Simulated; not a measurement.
# GeN: a trial structure relaxed, part 2 of 2

Where does this trial cell of GeN go when cell and atoms are let free?

DFT PBE, scalar-relativistic, plane waves, PAW.

### Step 4. Final relaxation

The end of the coarse run is the new start.

input.yaml reads:

```yaml
crystal:
  lattice:
    - [3.1192130364, -2.985e-07, 0.0]
    - [-1.5596062597, 2.7013178786, 0.0]
    - [0.0, 0.0, 24.9348364]
  atoms:
    - { symbol: Ge, position: [0.0, 0.0, 0.3142254189] }
    - { symbol: "N", position: [0.6666666667, 0.3333333333, 0.2873425946] }
  periodic: [true, true, false]
basis:
  ecutwfc: 420
kpoints:
  mp_grid: { grid: [24, 24, 1] }
hamiltonian:
  xc: pbe
scf:
  occupations: { method: gaussian, width: 0.1 }
output:
  forces: true
  stress: true
  eigenvalues: true
relax:
  adjacent_minimum: "off"
  f_tol: 0.01
  max_steps: 80
  cell: { stress_2d_tol: 0.02 }
```

The run is started by

```bash
$ dft run input.yaml --threads 1 --pin off --max-ram 2048MiB --backend cpu --events-out ev --progress --plain --runs-dir out
```

Standard output, cut to the lines that bear on the results:

```text
Warning: RAYON_NUM_THREADS=1 ignored (pool sized by the plan → 1); use --threads N
[...]
Pseudopotentials: kind: paw
Pseudopotential: Ge, paw, valence charge 14, recommended cutoff 420 eV (normal), Ge.paw
Pseudopotential: N, paw, valence charge 5, recommended cutoff 420 eV (normal), N.paw
Functional definition: PBE
[...]
Crystal: 2 atoms, lattice volume = 210.101 Å³
Basis set: ecut = 420 eV, 4079 PW (Γ), exchange–correlation on 48×48×360 points (8 copies of the dense FFT grid, shifted against one another)
Bands: 14, of which v1, the nominal top of the filled ones, is band 10 counted from 1 (9 counted from 0)
Symmetry: 6 space group operations
Space group: P3m1 (ITA 156), of the structure as read, at distance tolerance 5.9e-5 Å
k-points: 61 of 576 (time reversal used)
[...]
       -0.000000       0.011052      -0.000000
       -0.000000      -0.000000       0.000000
  P = ½ c Tr σ = 0.0111 N/m
--- Band table (eV; the first three rows and the last of 61) ---
  k-point 0: bands = ["-29.9117", "-29.9117", "-29.8998", "-29.8082", "-29.8082", "-22.2346", "-11.1861", "-7.7530", "-7.7530", "-5.6610", "-2.5584", "-0.5238 (-0.5704°)", "0.1067", "0.4401"]
[...]
  ° read free of the cell's end (the report's vacuum.weakly_bound_levels)
--- Relaxed structure (3 steps of the walk, 3 accepted, 1 SCFs on fresh bases) ---
  F+E_penalty+E_count = -4677.53917764 eV   max|allowed force component| = 6.737e-4 eV/Å   (the final SCF, on the basis selected at the relaxed cell)
  cell:  # Å, volume = 210.4505 Å³
    - [3.1218097452595814, -2.987435382537606e-7, 1.9436179229047305e-82]
    - [-1.5609046139102973, 2.7035666945483943, 1.4105964331990822e-82]
    - [1.5537188685191828e-81, 2.199107646330353e-81, 24.9348364]
  atoms:
    - { symbol: Ge, position: [-3.6965673445136854e-17, 4.176071011209484e-20, 0.3143069187502276] }
    - { symbol: N, position: [0.6666666666666666, 0.33333333333333337, 0.2872610947497724] }
```

It took 56 s on 1 thread of Intel Xeon 6975P-C (Granite Rapids), shared host; peak memory 0.58 GiB.

Relaxation path:

```tsv
step	energy from step 1 (eV/cell)	largest force component (eV/Å)	area (Å²)
1	0.0000	0.0479	8.426
2	-0.0001	0.0231	8.430
3	-0.0001	0.0007	8.440
4	-0.0002	0.0007	8.440
```

Step 1 is the start. The plane-wave basis is chosen anew at step 4, where the geometry repeats and the energy can jump.

```tsv
	before	after
a (Å)	3.119	3.122
b (Å)	3.119	3.122
γ (°)	120.0	120.0
area (Å²/atom)	4.21	4.22
thickness between outermost nuclei (Å)	0.67	0.67
shortest distance (Å)	1.922	1.924
layer group	p3m1 (No. 69)	p3m1 (No. 69)
```

### Step 5. Variant: occupations.method tetrahedron_uncorrected, n_extra_bands 4, mixing.algorithm anderson, mixing.beta 0.7, mixing.ndim 8, width left out

input.yaml, as its differences from that of step 4:

```diff
@@ -16,7 +16,9 @@
 scf:
-  occupations: { method: gaussian, width: 0.1 }
+  occupations: { method: tetrahedron_uncorrected }
+  n_extra_bands: 4
+  mixing: { algorithm: anderson, beta: 0.7, ndim: 8 }
 output:
   forces: true
+  eigenvalues: true
   stress: true
-  eigenvalues: true
 relax:
```

The run is started by

```bash
$ dft run input.yaml --threads 1 --pin off --max-ram 2048MiB --backend cpu --events-out ev --progress --plain --runs-dir out
```

Standard output, cut to the lines that bear on the results:

```text
Warning: relax: with tetrahedron occupations the Hellmann–Feynman forces and the energy need not agree along the walk (scf.occupations.method in the input reference, under Limitations); prefer a smearing scheme for the relaxation and re-run the relaxed geometry with tetrahedron [...]
Warning: RAYON_NUM_THREADS=1 ignored (pool sized by the plan → 1); use --threads N
scf.n_extra_bands = 4 over 10 filled bands (N_el = 19.0): the run solves 14 bands
[...]
[... 4 set-up lines as earlier in the session ...]
[...]
Crystal: 2 atoms, lattice volume = 210.101 Å³
Basis set: ecut = 420 eV, 4079 PW (Γ), exchange–correlation on 48×48×360 points (8 copies of the dense FFT grid, shifted against one another)
Bands: 14, of which v1, the nominal top of the filled ones, is band 10 counted from 1 (9 counted from 0)
[... 1 set-up line as earlier in the session ...]
[...]
--- 2D stress c σ (N/m, compression-positive) ---
        0.009550      -0.000000      -0.000000
       -0.000000       0.009550      -0.000000
       -0.000000      -0.000000       0.000000
  P = ½ c Tr σ = 0.0095 N/m
--- Band table (eV; the first three rows and the last of 61) ---
  k-point 0: bands = ["-29.8861", "-29.8861", "-29.8721", "-29.7814", "-29.7814", "-22.2207", "-11.1696", "-7.7500", "-7.7500", "-5.6590", "-2.5535", "-0.5202 (-0.5678°)", "0.1083", "0.4420"]
[...]
  ° read free of the cell's end (the report's vacuum.weakly_bound_levels)
--- Relaxed structure (3 steps of the walk, 3 accepted, 1 SCFs on fresh bases) ---
  F+E_penalty+E_count = -4677.52659156 eV   max|allowed force component| = 8.079e-4 eV/Å   (the final SCF, on the basis selected at the relaxed cell)
  cell:  # Å, volume = 210.6521 Å³
    - [3.123304314897054, -2.9888656203099576e-7, 2.0604115458485227e-83]
    - [-1.5616518986051715, 2.704861029893682, 1.893660026098201e-83]
    - [1.647083167095726e-82, 2.6989091399516564e-82, 24.9348364]
  atoms:
    - { symbol: Ge, position: [-3.6966289960677295e-17, 4.114419457165598e-20, 0.3143057155636899] }
    - { symbol: N, position: [0.6666666666666666, 0.3333333333333333, 0.28726229793631003] }
```

It took 45 s on 1 thread of Intel Xeon 6975P-C (Granite Rapids), shared host; peak memory 0.57 GiB.

```tsv
run	ending	energy change	gap (eV)	force (eV/Å)	cycles	time
step 4	converged	0	0.00	0.00	-	56 s
variant	converged	+1.3 meV/atom (σ→0)	0.00	0.00	29	45 s
```


### Step 6. Outcome

What follows sums up all 2 parts. Changes of volume or cell count from the first structure of part 1.

| quantity | value |
| --- | --- |
| symmetry at the end (tolerance 0.05 Å) | layer group p3m1 (No. 69) |
| relaxed cell | a = 3.122 Å, b = 3.122 Å, γ = 120.0° |
| area | 4.22 Å²/atom |
| thickness between outermost nuclei | 0.67 Å |
| energy over the elements (uncorrected; H, N, O, F and Cl as molecules) | +0.73 eV/atom |
| gap on the mesh | none (metal) |

What this shows: The layer group p3m1 (No. 69) is kept, and the area per atom grows by 16.2 % from the first guess. The formation energy is positive, so the separate elements lie lower. No finished test with a distortion of lower symmetry is shown, so the end may be a saddle point. Spin polarisation is off in the runs that give these values; a magnetic solution could lie lower. 
